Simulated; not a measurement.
# W₃N₄: energy over two strains, part 3 of 4

A grid of calculations on W3N4 (Pm-3m, No. 221; 7 atoms in the cell), to see where the energy is lowest and how it rises around there.

DFT PBEsol, scalar-relativistic, plane waves, PAW.

### Step 5. Reference cell

The input, input.yaml:

```yaml
crystal:
  lattice:
    - [4.1802152799, 0.0, 0.0]
    - [0.0, 4.1802152799, 0.0]
    - [0.0, 0.0, 4.1802152799]
  atoms:
    - { symbol: W, position: [0.5, 0.5, 0.0] }
    - { symbol: W, position: [0.0, 0.5, 0.5] }
    - { symbol: W, position: [0.5, 0.0, 0.5] }
    - { symbol: "N", position: [0.5, 0.5, 0.5] }
    - { symbol: "N", position: [0.5, 0.0, 0.0] }
    - { symbol: "N", position: [0.0, 0.5, 0.0] }
    - { symbol: "N", position: [0.0, 0.0, 0.5] }
basis:
  ecutwfc: 520.0
kpoints:
  mp_grid: { grid: [10, 10, 10] }
hamiltonian:
  xc: pbesol
  pseudopotentials: { kind: paw, paw: { folder: soft_1 } }
scf:
  occupations: { method: gaussian, width: 0.15 }
output:
  forces: true
  stress: true
  eigenvalues: true
```

On the command line:

```bash
$ dft run input.yaml --threads 4 --pin off --max-ram 8192MiB --backend cpu --events-out ev --progress --plain --runs-dir out
```

The program printed, shortened:

```text
Warning: <dir> the record states the generating functional pbe (its physics header spells it `PBE`), which answers neither for hamiltonian.xc's functional nor for the pbesol family's — results may be inconsistent (PPs are generated against a specific XC)
[...]
Warning: RAYON_NUM_THREADS=4 ignored (pool sized by the plan → 4); use --threads N
[...]
Pseudopotentials: kind: paw
Pseudopotential: W, paw, valence charge 14, recommended cutoff 420 eV (normal), <dir>
Pseudopotential: N, paw, valence charge 5, recommended cutoff 420 eV (normal), <dir>
Functional definition: PBEsol
[...]
  atom   1  W      0.00000000    -0.00000000     0.00000000
  atom   2  W      0.00000000     0.00000000     0.00000000
  atom   3  W      0.00000000    -0.00000000     0.00000000
  atom   4  N      0.00000000     0.00000000     0.00000000
  atom   5  N     -0.00000000    -0.00000000    -0.00000000
  atom   6  N      0.00000000    -0.00000000     0.00000000
  atom   7  N     -0.00000000    -0.00000000    -0.00000000
[...]
--- Stress (GPa, compression-positive) ---
       -0.184857       0.000000      -0.000000
       -0.000000      -0.184857       0.000000
        0.000000       0.000000      -0.184857
  P = ⅓ Tr σ = -0.1849 GPa (-1.849 kbar)
--- Band table (eV; the first three rows and the last of 56) ---
[...]
```

It took 6.3 s on 4 threads of Arm Neoverse N1, shared host; peak memory 0.48 GiB.

### Step 6. Setting up the map

The energy is mapped over two homogeneous strains (x along [1 0 0], y along [0 1 0], z along [0 0 1] of the conventional cell).

- engineering shear strain xz: 9 values from −14.0 to 14.0 %
- normal strain along z: 9 values from −7.00 to 7.00 %

Nothing else is relaxed (symmetry fixes all fractional coordinates). Energies count from the relaxed crystal. Points are written as (first, second).

Below, 8 of the grid's runs; all are launched alike.

### Step 7. Grid point (0.0 %, −7.00 %)

Edit input.yaml of step 5 so:

```diff
@@ -4,3 +4,3 @@
     - [0.0, 4.1802152799, 0.0]
-    - [0.0, 0.0, 4.1802152799]
+    - [0.0, 0.0, 3.8876002103]
   atoms:
@@ -26 +26,5 @@
   eigenvalues: true
+  write_density: true
+  write_potential: true
+  elf: true
+  volumetric_format: npy
```

On the command line:

```bash
$ dft run input.yaml --threads 4 --pin off --max-ram 8192MiB --backend cpu --events-out ev --progress --plain --runs-dir out
```

The program printed:

```text
Warning: <dir> the record states the generating functional pbe (its physics header spells it `PBE`), which answers neither for hamiltonian.xc's functional nor for the pbesol family's — results may be inconsistent (PPs are generated against a specific XC)
Warning: <dir> the record states the generating functional pbe (its physics header spells it `PBE`), which answers neither for hamiltonian.xc's functional nor for the pbesol family's — results may be inconsistent (PPs are generated against a specific XC)
Warning: RAYON_NUM_THREADS=4 ignored (pool sized by the plan → 4); use --threads N
[... 7 set-up lines as earlier in the session ...]
Crystal: 7 atoms, lattice volume = 67.933 Å³
Basis set: ecut = 520 eV, 1839 PW (Γ), exchange–correlation on 64×64×60 points (8 copies of the dense FFT grid, shifted against one another)
Bands: 38, of which v1, the nominal top of the filled ones, is band 31 counted from 1 (30 counted from 0)
Symmetry: 16 space group operations
Space group: P4/mmm (ITA 123), of the structure as read, at distance tolerance 4.1e-5 Å
k-points: 126 of 1000
[... 10 set-up lines as earlier in the session ...]
SCF iter   1: F=—  HF=-32290.494228 eV  |F-HF|=—  |Δ(HF+E_count)|=         —  Δρ=1.34e-1  dr2=1.33e1  ethr=3.10e-3  ⟨swp⟩=6.1  Hψ=19690  notcnv=0
preconditioner: auto → Kerker (q_TF=auto, 2.687 Å⁻¹)  [metal: Δε(μ)=0.003 eV  Ē_g=10.799 eV  σ=0.150 eV  W_gap=0.01  n_scr=26 (ndim 8)  ℏωp=27.8 eV  f_vac=0.000  D(μ)=2.65/eV (n_scr^D=18)]
SCF iter   2: F=—  HF=-32287.752350 eV  |F-HF|=—  |Δ(HF+E_count)|=    2.74e0  Δρ=6.04e-2  dr2=2.65e0  ethr=3.10e-3  ⟨swp⟩=2.9  Hψ=9279  notcnv=0  defer=122
SCF iter   3: F=—  HF=-32287.079988 eV  |F-HF|=—  |Δ(HF+E_count)|=   6.72e-1  Δρ=1.36e-2  dr2=7.52e-2  ethr=3.10e-3  ⟨swp⟩=2.2  Hψ=8036  notcnv=0  defer=125
SCF iter   4: F=—  HF=-32287.069000 eV  |F-HF|=—  |Δ(HF+E_count)|=   1.10e-2  Δρ=2.90e-3  dr2=9.52e-3  ethr=1.21e-4  ⟨swp⟩=2.3  Hψ=8615  notcnv=0  defer=122
SCF iter   5: F=—  HF=-32287.069332 eV  |F-HF|=—  |Δ(HF+E_count)|=   3.32e-4  Δρ=1.28e-3  dr2=2.27e-3  ethr=1.54e-5  ⟨swp⟩=2.0  Hψ=6706  notcnv=0  defer=122
SCF iter   6: F=—  HF=-32287.069447 eV  |F-HF|=—  |Δ(HF+E_count)|=   1.15e-4  Δρ=3.69e-4  dr2=1.60e-4  ethr=3.67e-6  ⟨swp⟩=2.0  Hψ=6507  notcnv=0  defer=122
SCF iter   7: F=—  HF=-32287.069466 eV  |F-HF|=—  |Δ(HF+E_count)|=   1.96e-5  Δρ=6.43e-5  dr2=3.07e-6  ethr=2.59e-7  ⟨swp⟩=2.0  Hψ=6896  notcnv=0  defer=122
SCF iter   8: F=—  HF=-32287.069422 eV  |F-HF|=—  |Δ(HF+E_count)|=   4.44e-5  Δρ=1.57e-5  dr2=1.19e-7  ethr=4.95e-9  ⟨swp⟩=2.0  Hψ=8187  notcnv=0  defer=122
SCF iter   9: F=-32287.069422 eV  HF=-32287.069422 eV  |F-HF|=9.35e-10  |Δ(HF+E_count)|=   7.37e-9  Δρ=1.78e-6  dr2=1.72e-9  ethr=1.61e-10  ⟨swp⟩=14.8  Hψ=34276  notcnv=0
SCF 1 converged in 9 iterations: F = -32287.069422 eV  dr2 = 1.72e-9
SCF converged after 9 iterations
Free energy (F): -32287.069422 eV
Harris-Foulkes:  -32287.069422 eV  (|F-HF|=9.35e-10)
Internal energy: -32287.034792 eV  (E = F + TS)
E sigma→0 (E₀):  -32287.052107 eV
Entropy (-TS):   -0.034630 eV (-4.947 meV/atom)
Fermi energy:    20.776816 eV
--- Per-component energies (eV) ---
  E_band       = -188.556599
  E_kinetic    = 1808.013829
  E_local      = -2549.769558  (includes V_loc(G=0)·N_el)
  E_nonlocal   = 74.361591
  E_hartree    = 1029.064231
  E_xc         = -1040.504863
  E_vxc        = -1002.667041  (∫ρ·V_xc dr)
  E_paw        = -25849.006386  (= ΣΔE_a)
  E_vpaw       = -576.623996  (= ΣTr[D̂ρ^β])
  E_aug_tail   = -0.000016  (compensation charges beyond the density's cutoff)
  E_ewald      = -5759.971590
  E_core_change = 0.777968  (= ΣΔE_core)
  E_smearing   = -0.034630  (= −TS)
  E_closure    = 0.000000  (closes the sum)
  Σ components = -32287.069422   (vs F -32287.069422, Δ=0.00e0)
--- Forces (eV/Å), atoms counted from 1 ---
  atom   1  W      0.00000000     0.00000000     0.00000000
  atom   2  W      0.00000000     0.00000000     0.00000000
  atom   3  W      0.00000000     0.00000000     0.00000000
  atom   4  N      0.00000000     0.00000000     0.00000000
  atom   5  N     -0.00000000     0.00000000     0.00000000
  atom   6  N      0.00000000     0.00000000     0.00000000
  atom   7  N     -0.00000000    -0.00000000     0.00000000
  max |Σ_I F_I| component: 1.17e-28 eV/Å
--- Stress (GPa, compression-positive) ---
       12.107448       0.000000       0.000000
        0.000000      12.107448       0.000000
        0.000000       0.000000      87.900465
  P = ⅓ Tr σ = 37.3718 GPa (373.718 kbar)
--- Band table (eV; the first three rows and the last of 126) ---
  k-point 0: bands = ["-54.7583", "-54.6428", "-54.6416", "-19.6883", "-19.5709", "-19.5709", "-19.0242", "-18.8914", "-18.8914", "-18.8370", "-18.7393", "-18.7393", "0.4895", "2.8060", "3.7196", "4.5409", "13.8194", "13.8194", "14.6958", "14.6958", "14.7712", "14.8411", "16.1402", "16.1402", "16.7628", "17.2070", "17.2070", "17.6329", "18.5038", "18.5038", "18.9174", "19.8546", "19.8546", "20.0820", "20.1524", "20.5315", "22.4165", "23.5613"]
  k-point 1: bands = ["-54.7555", "-54.6456", "-54.6416", "-19.6766", "-19.5565", "-19.5565", "-19.0289", "-18.8969", "-18.8969", "-18.8622", "-18.7490", "-18.7490", "0.6156", "2.9196", "3.8449", "4.5453", "13.7137", "13.7137", "14.3355", "14.4384", "14.4384", "14.8898", "16.1356", "16.4711", "16.4711", "16.9649", "17.2984", "17.2984", "18.1133", "18.1133", "18.5565", "20.0258", "20.1728", "20.4420", "20.4420", "21.1506", "22.6391", "23.5633"]
  k-point 2: bands = ["-54.7475", "-54.6535", "-54.6415", "-19.6418", "-19.5154", "-19.5154", "-19.0412", "-18.9322", "-18.9172", "-18.9172", "-18.7717", "-18.7717", "0.9674", "3.2380", "4.1987", "4.5560", "13.2452", "13.4432", "13.4432", "14.0752", "14.0752", "14.8112", "15.0261", "15.5602", "16.5843", "16.5843", "17.6023", "17.6023", "18.0396", "18.0396", "18.0933", "19.6942", "20.3284", "21.4888", "21.4888", "22.0468", "22.9331", "23.5686"]
  k-point 125: bands = ["-54.7091", "-54.6661", "-54.6661", "-20.1551", "-19.5083", "-19.5083", "-19.2287", "-18.9478", "-18.8722", "-18.6435", "-18.6435", "-18.6328", "4.0881", "6.0820", "6.0820", "6.3637", "9.1226", "9.2475", "9.2475", "11.3696", "12.1464", "12.2052", "12.2052", "12.2159", "13.0093", "13.0093", "16.9528", "18.5033", "22.0049", "22.0049", "22.6635", "22.8935", "22.8935", "23.1375", "23.2403", "24.2149", "24.4328", "26.5626"]
```

It took 18 s on 4 threads of Arm Neoverse N1, shared host; peak memory 0.6 GiB.

Density in a lattice plane of the grid's cell (edges 4.18 and 3.89 Å, at 0.500 of the third edge), which holds W and N.

Values in e/Å³, 12 rows by 12 columns:
```
3.38 2.42 1.03 0.65 1.80 4.81 5.60 4.81 1.80 0.65 1.03 2.42
1.68 1.21 0.65 0.46 0.84 2.25 3.04 2.25 0.84 0.46 0.65 1.21
1.00 0.79 0.49 0.37 0.47 0.77 0.96 0.77 0.47 0.37 0.49 0.79
3.12 2.23 0.89 0.44 0.61 1.20 1.63 1.20 0.61 0.44 0.89 2.23
5.61 4.79 1.92 0.63 0.97 2.47 3.34 2.47 0.97 0.63 1.92 4.79
5.16 5.55 2.57 0.75 1.22 3.10 3.45 3.10 1.22 0.75 2.57 5.55
5.61 4.79 1.92 0.63 0.97 2.47 3.34 2.47 0.97 0.63 1.92 4.79
3.12 2.23 0.89 0.44 0.61 1.20 1.63 1.20 0.61 0.44 0.89 2.23
1.00 0.79 0.49 0.37 0.47 0.77 0.96 0.77 0.47 0.37 0.49 0.79
1.68 1.21 0.65 0.46 0.84 2.25 3.04 2.25 0.84 0.46 0.65 1.21
3.38 2.42 1.03 0.65 1.80 4.81 5.60 4.81 1.80 0.65 1.03 2.42
3.36 3.03 1.31 0.78 2.44 5.53 5.32 5.53 2.44 0.78 1.31 3.03
```
Columns run along the first of these edges and rows up along the second, over one cell in 12 and 12 even steps from the bottom left corner. Atoms in the plane (fractional): W at (0.50, 0.00), W at (0.00, 0.50), N at (0.50, 0.50), N at (0.00, 0.00).

ELF in the same plane.

Ten even steps from '0' (0.03) to '9' (0.77):
```
358996236875357863269985
899985225888788852258999
999864223567776532246899
555443222233333222234455
333322233444544433222333
776532246789998764223567
788753248999899984235788
357863259975357995236875
026863259962026995236862
357863259975357995236875
788753248999899984235788
776532246789998764223567
333322233444544433222333
555443222233333222234455
999864223567776532246899
899985225888788852258999
358996236875357863269985
026996236862126863269962
```
Columns run along the first of these edges and rows up along the second, over one cell in 24 and 18 even steps from the bottom left corner. Atoms in the plane (fractional): W at (0.50, 0.00), W at (0.00, 0.50), N at (0.50, 0.50), N at (0.00, 0.00).

Both are smooth fields of the valence electrons: close to the nuclei they are not physical.

The highest ELF values outside the cores: 0.82 in the shell around N, 0.6 Å from N.

On the map this point reads 174 meV/atom.

### Step 8. Point (0.0 %, 3.50 %)

Edit input.yaml of step 7 so:

```diff
@@ -4,3 +4,3 @@
     - [0.0, 4.1802152799, 0.0]
-    - [0.0, 0.0, 3.8876002103]
+    - [0.0, 0.0, 4.3265228147]
   atoms:
@@ -26,5 +26 @@
   eigenvalues: true
-  write_density: true
-  write_potential: true
-  elf: true
-  volumetric_format: npy
```

On the command line:

```bash
$ dft run input.yaml --threads 4 --pin off --max-ram 8192MiB --backend cpu --events-out ev --progress --plain --runs-dir out
```

The program printed, shortened:

```text
[...]
SCF converged after 9 iterations
Free energy (F): -32288.098308 eV
[...]
E sigma→0 (E₀):  -32288.082739 eV
Entropy (-TS):   -0.031137 eV (-4.448 meV/atom)
Fermi energy:    18.301592 eV
[...]
--- Forces (eV/Å), atoms counted from 1 ---
  atom   1  W      0.00000000    -0.00000000    -0.00000000
  atom   2  W      0.00000000    -0.00000000     0.00000000
  atom   3  W      0.00000000    -0.00000000    -0.00000000
  atom   4  N      0.00000000    -0.00000000    -0.00000000
  atom   5  N     -0.00000000    -0.00000000    -0.00000000
  atom   6  N     -0.00000000     0.00000000     0.00000000
  atom   7  N      0.00000000     0.00000000     0.00000000
[...]
--- Stress (GPa, compression-positive) ---
       -5.824761      -0.000000      -0.000000
       -0.000000      -5.824761      -0.000000
       -0.000000      -0.000000     -21.853848
  P = ⅓ Tr σ = -11.1678 GPa (-111.678 kbar)
--- Band table (eV; the first three rows and the last of 126) ---
[...]
```

Wall time 15 s (4 threads of Arm Neoverse N1, shared host); peak memory 0.64 GiB.

That is 27 meV/atom from the zero.

### Step 9. The run at (0.0 %, −3.50 %)

Edit input.yaml of step 8 so:

```diff
@@ -4,3 +4,3 @@
     - [0.0, 4.1802152799, 0.0]
-    - [0.0, 0.0, 4.3265228147]
+    - [0.0, 0.0, 4.0339077451]
   atoms:
```

On the command line:

```bash
$ dft run input.yaml --threads 4 --pin off --max-ram 8192MiB --backend cpu --events-out ev --progress --plain --runs-dir out
```

The program printed, shortened:

```text
Warning: <dir> the record states the generating functional pbe (its physics header spells it `PBE`), which answers neither for hamiltonian.xc's functional nor for the pbesol family's — results may be inconsistent (PPs are generated against a specific XC)
[...]
Warning: RAYON_NUM_THREADS=4 ignored (pool sized by the plan → 4); use --threads N
[...]
[... 4 set-up lines as earlier in the session ...]
[...]
  atom   1  W      0.00000000    -0.00000000    -0.00000000
  atom   2  W      0.00000000     0.00000000     0.00000000
  atom   3  W      0.00000000    -0.00000000    -0.00000000
  atom   4  N     -0.00000000    -0.00000000    -0.00000000
  atom   5  N     -0.00000000    -0.00000000    -0.00000000
  atom   6  N      0.00000000     0.00000000     0.00000000
  atom   7  N      0.00000000     0.00000000     0.00000000
[...]
--- Stress (GPa, compression-positive) ---
        5.452037      -0.000000      -0.000000
       -0.000000       5.452037      -0.000000
       -0.000000      -0.000000      35.425757
  P = ⅓ Tr σ = 15.4433 GPa (154.433 kbar)
--- Band table (eV; the first three rows and the last of 126) ---
[...]
```

Run time: 13 s. Hardware: 4 threads of Arm Neoverse N1, shared host; peak memory 0.61 GiB.

That is 37 meV/atom from the zero.

### Step 10. Grid point (0.0 %, 7.00 %)

Edit input.yaml of step 9 so:

```diff
@@ -4,3 +4,3 @@
     - [0.0, 4.1802152799, 0.0]
-    - [0.0, 0.0, 4.0339077451]
+    - [0.0, 0.0, 4.4728303495]
   atoms:
```

On the command line:

```bash
$ dft run input.yaml --threads 4 --pin off --max-ram 8192MiB --backend cpu --events-out ev --progress --plain --runs-dir out
```

The program printed, shortened:

```text
[...]
SCF converged after 9 iterations
Free energy (F): -32287.637680 eV
[...]
E sigma→0 (E₀):  -32287.620129 eV
Entropy (-TS):   -0.035103 eV (-5.015 meV/atom)
Fermi energy:    17.506714 eV
[...]
--- Forces (eV/Å), atoms counted from 1 ---
  atom   1  W      0.00000000    -0.00000000    -0.00000000
  atom   2  W      0.00000000     0.00000000     0.00000000
  atom   3  W      0.00000000    -0.00000000    -0.00000000
  atom   4  N      0.00000000    -0.00000000    -0.00000000
  atom   5  N     -0.00000000    -0.00000000    -0.00000000
  atom   6  N     -0.00000000     0.00000000     0.00000000
  atom   7  N      0.00000000     0.00000000     0.00000000
[...]
--- Stress (GPa, compression-positive) ---
      -10.711465      -0.000000      -0.000000
       -0.000000     -10.711465      -0.000000
       -0.000000      -0.000000     -34.482996
  P = ⅓ Tr σ = -18.6353 GPa (-186.353 kbar)
--- Band table (eV; the first three rows and the last of 126) ---
[...]
```

Run time: 15 s. Hardware: 4 threads of Arm Neoverse N1, shared host; peak memory 0.64 GiB.

That is 93 meV/atom from the zero.

### Step 11. Point (0.0 %, −5.25 %)

Edit input.yaml of step 10 so:

```diff
@@ -4,3 +4,3 @@
     - [0.0, 4.1802152799, 0.0]
-    - [0.0, 0.0, 4.4728303495]
+    - [0.0, 0.0, 3.9607539777]
   atoms:
@@ -26 +26,5 @@
   eigenvalues: true
+  write_density: true
+  write_potential: true
+  elf: true
+  volumetric_format: npy
```

On the command line:

```bash
$ dft run input.yaml --threads 4 --pin off --max-ram 8192MiB --backend cpu --events-out ev --progress --plain --runs-dir out
```

The program printed, shortened:

```text
Warning: <dir> the record states the generating functional pbe (its physics header spells it `PBE`), which answers neither for hamiltonian.xc's functional nor for the pbesol family's — results may be inconsistent (PPs are generated against a specific XC)
[...]
Warning: RAYON_NUM_THREADS=4 ignored (pool sized by the plan → 4); use --threads N
[...]
[... 4 set-up lines as earlier in the session ...]
[...]
  atom   1  W     -0.00000000    -0.00000000    -0.00000000
  atom   2  W      0.00000000     0.00000000     0.00000000
  atom   3  W      0.00000000    -0.00000000    -0.00000000
  atom   4  N     -0.00000000    -0.00000000    -0.00000000
  atom   5  N      0.00000000    -0.00000000    -0.00000000
  atom   6  N     -0.00000000     0.00000000     0.00000000
  atom   7  N     -0.00000000     0.00000000     0.00000000
[...]
--- Stress (GPa, compression-positive) ---
        8.520759      -0.000000      -0.000000
       -0.000000       8.520759      -0.000000
       -0.000000      -0.000000      59.488394
  P = ⅓ Tr σ = 25.5100 GPa (255.100 kbar)
--- Band table (eV; the first three rows and the last of 126) ---
[...]
```

Run time: 17 s. Hardware: 4 threads of Arm Neoverse N1, shared host; peak memory 0.61 GiB.

Density in a lattice plane of the grid's cell (edges 4.18 and 3.96 Å, at 0.500 of the third edge), which holds W and N.

Ten even steps from '0' (0.37 e/Å³) to '9' (5.75 e/Å³):
```
554210013699999631001245
442100001468886410000124
211000000134443100000011
110000000011111000000001
111000000001110000000011
443100000011211000000134
886420000124442100002468
999631001245554210013699
899741001355555310014799
999631001245554210013699
886420000124442100002468
443100000011211000000134
111000000001110000000011
110000000011111000000001
211000000134443100000011
442100001468886410000124
554210013699999631001245
554310013799999731001345
```
Columns run along the first of these edges and rows up along the second, over one cell in 24 and 18 even steps from the bottom left corner. Atoms in the plane (fractional): W at (0.50, 0.00), W at (0.00, 0.50), N at (0.50, 0.50), N at (0.00, 0.00).

ELF in the same plane.

Ten even steps from '0' (0.03) to '9' (0.77):
```
358996236875457863269985
899985225888788852258999
999864223566766532246899
554443222233333222234445
333222233444444433222233
776532246789998764223567
788752248999899984225788
357863259975357995236875
026863259962026995236862
357863259975357995236875
788752248999899984225788
776532246789998764223567
333222233444444433222233
554443222233333222234445
999864223566766532246899
899985225888788852258999
358996236875457863269985
026996236862026863269962
```
Columns run along the first of these edges and rows up along the second, over one cell in 24 and 18 even steps from the bottom left corner. Atoms in the plane (fractional): W at (0.50, 0.00), W at (0.00, 0.50), N at (0.50, 0.50), N at (0.00, 0.00).

Both are smooth fields of the valence electrons: close to the nuclei they are not physical.

Maxima of ELF outside the ion cores: 0.82 in the shell around N, 0.6 Å from N.

Energy on the map's scale: 91 meV/atom.

[end of part 3 of 4]
